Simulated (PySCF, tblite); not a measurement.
**C10H12O2: geometry, infrared bands, NMR shifts, spin-spin couplings and electronic excitations**

Wanted: the infrared bands, NMR shifts, spin-spin couplings and electronic excitations of C10H12O2 (`CCCOC(=O)c1ccccc1`), by calculation.

Programs: tblite 0.8.0 and PySCF 2.14.0, with density-fitted response routines of our own. Each step states its level of theory. These are calculated values for one molecule in the gas phase, unless marked as measured. Atoms are numbered from 0 throughout.

## 1. Starting geometry

24 atoms, charge 0, multiplicity 1; geometry from: force field or distance geometry start.

Bonds of the start (Å): C0–C1 1.55, C1–C2 1.51, C2–O3 1.43, O3–C4 1.39, C4–O5 1.25, C4–C6 1.47, C6–C7 1.38, C7–C8 1.39, C8–C9 1.37, C9–C10 1.38, C10–C11 1.38, C11–C6 1.40, C0–H12 1.10, C0–H13 1.11, C0–H14 1.12, C1–H15 1.12, C1–H16 1.10, C2–H17 1.11, C2–H18 1.12, C7–H19 1.09, C8–H20 1.10, C9–H21 1.09, C10–H22 1.06, C11–H23 1.09.

## 2. Geometry optimisation with GFN2-xTB

Job settings and geometry (Å):

```
{"job": {"kind": "relax", "xc": "GFN2-xTB", "basis": "xTB"}, "charge": 0, "multiplicity": 1}
C      4.283500     0.531600     0.014500
C      2.780600     0.712200    -0.313200
C      2.166500    -0.616700     0.062600
O      0.759700    -0.655000    -0.172800
C     -0.148000     0.184600     0.459100
O      0.232500     1.067200     1.260500
C     -1.565400     0.007500     0.107100
C     -2.536800     0.809400     0.680100
C     -3.846900     0.549800     0.290100
C     -4.200100    -0.432100    -0.601200
C     -3.225300    -1.228000    -1.168400
C     -1.916800    -0.998800    -0.796300
H      4.893500     1.326900    -0.432000
H      4.457400     0.439600     1.111900
H      4.523600    -0.467700    -0.420500
H      2.421700     1.557900     0.332200
H      2.685000     0.965700    -1.384400
H      2.397700    -0.865400     1.124400
H      2.580800    -1.406800    -0.609700
H     -2.294200     1.598400     1.397800
H     -4.627200     1.189600     0.737700
H     -5.235600    -0.605500    -0.891800
H     -3.439200    -2.005100    -1.862500
H     -1.158800    -1.639600    -1.250700
```

On the command line:

```console
> OMP_NUM_THREADS=2 python probes_run.py task.json out
```

This one command runs all jobs of the session in turn.

**Question.** This job is followed by: GFN2-xTB harmonic vibrations, gas phase; PBE0-D3(BJ)/def2-SVP geometry optimisation, gas phase; GIAO PBE0/pcSseg-1 NMR shielding, non-relativistic, gas phase; B3LYP/pcJ-1 indirect spin-spin coupling, non-relativistic, gas phase; TDDFT PBE0/def2-SVPD, vertical, gas phase, core orbitals frozen in the response; GIAO PBE/pcSseg-1 NMR shielding, non-relativistic, gas phase. Predict these results of the whole session: strongest single infrared mode (GFN2-xTB); zero-point energy (GFN2-xTB); point group; rotational constants (main isotopes); 13C shifts against TMS (PBE0/pcSseg-1, means over atoms taken as alike); 1H shifts against TMS (PBE0/pcSseg-1, means over atoms taken as alike); 17O shifts against H2O (PBE0/pcSseg-1); largest coupling of the table (B3LYP/pcJ-1); lowest singlet (PBE0/def2-SVPD); brightest single state of those computed; lowest triplet; range of the shift of O3.

The runs gave:

| quantity | value |
| --- | --- |
| strongest single infrared mode (GFN2-xTB) | 1739 cm⁻¹, 360 km/mol |
| zero-point energy (GFN2-xTB) | 122.3 kcal/mol |
| point group | C1 |
| rotational constants (main isotopes) | 2.87, 0.42, 0.38 GHz |
| 13C shifts against TMS (PBE0/pcSseg-1, means over atoms taken as alike) | 169.6, 138.7, 136.4, 134.2, 133.3, 67.4, 23.9, 11.0 ppm |
| 1H shifts against TMS (PBE0/pcSseg-1, means over atoms taken as alike) | 8.38, 7.62, 7.55, 4.12, 1.73, 0.96 ppm |
| 17O shifts against H2O (PBE0/pcSseg-1) | 403.7, 202.6 ppm |
| measured, and computed on the same scale | C2 δ 66.4, 67.4; C1 δ 22.2, 23.9; C0 δ 10.5, 11.0; H17 δ 4.25, 4.12; H15 δ 1.76, 1.73; H12 δ 1.07, 0.96 ppm |
| largest coupling of the table (B3LYP/pcJ-1) | 1J(C,H) C7–H19, 172.4 Hz (mean over like pairs) |
| lowest singlet (PBE0/def2-SVPD) | 5.00 eV (248 nm), f = 0.001 |
| brightest single state of those computed | state 7, 6.77 eV, f = 0.610 |
| lowest triplet | 3.79 eV |
| range of the shift of O3 | 202.6 to 219.6 ppm |

In words: No mode is imaginary among the 66: a minimum at this level. The strongest single mode, at 1739 cm⁻¹, moves mainly C4 and O5. Unscaled tight-binding wavenumbers are off by several per cent, some by more. Its intensities can rank the bands wrongly. The start of the PBE0/def2-SVP relaxation was shaken at random by about 0.01 Å, so part of the energy gained, and of the first lengths quoted, undoes that. Relaxing lowered the energy by 0.191 eV in 7 steps; the close pair that moved most is C2–O3, from 1.372 to 1.424 Å (PBE0/def2-SVP). No frequency check was run at this level, so the end point may be a saddle. 3 measured 13C shifts can be compared: mean absolute error 1.1 ppm, mean signed error +1.1 ppm. Against the measured 1H shifts the unscaled results are off by 0.09 ppm on average (signed mean -0.09, 3 signals). Vibration, temperature and solvent are missing from the calculation, and it holds one conformer, so part of the miss against the measured shifts is not the functional's. Couplings across rotatable bonds belong to this one conformer; where others are populated, the observed values are averages, and the simulated multiplets take (2 J gauche + J anti)/3 across rotating chain bonds. The first singlet state (HOMO−2→LUMO 0.93) lies at 5.00 eV and is dark; of the 10 states computed, the strongest absorption comes from state 7 at 6.77 eV. The lowest triplet lies 1.21 eV below the lowest singlet (triplets in Tamm-Dancoff, singlets in full TDDFT). Across the 2 runs the shift of O3 moves most, between 202.6 (PBE0/pcSseg-1) and 219.6 ppm (PBE/pcSseg-1). These values are for one conformer; the search (at its own cheap level) found 2 more, at 0.52, 0.59 kcal/mol, and measured spectra average over such forms.

**Sources of the measured values.**

Pretsch, Buehlmann, Badertscher, Structure Determination of Organic Compounds, 4th ed. (2009) reports, for a solution: 13C shift of C2 against TMS 66.4 ppm; 13C shift of C1 against TMS 22.2 ppm; 13C shift of C0 against TMS 10.5 ppm; 1H shift of H17, H18 against TMS 4.25 ppm; 1H shift of H15, H16 against TMS 1.76 ppm; 1H shift of H12, H13, H14 against TMS 1.07 ppm.

Wall-clock times with 24 atoms in the input: PBE0/pcSseg-1 NMR shielding in PySCF, 61 s; PBE/pcSseg-1 NMR shielding in PySCF, 78 s; TDDFT PBE0/def2-SVPD in PySCF, 1.8 min; B3LYP/pcJ-1 indirect spin-spin coupling in PySCF, 2.4 min; PBE0-D3(BJ)/def2-SVP geometry optimisation in PySCF, 3.5 min. They ran on 2 threads of Intel Xeon Platinum 8259CL. Each time covers all that its run computed. The hosts were shared, so the times are rough.
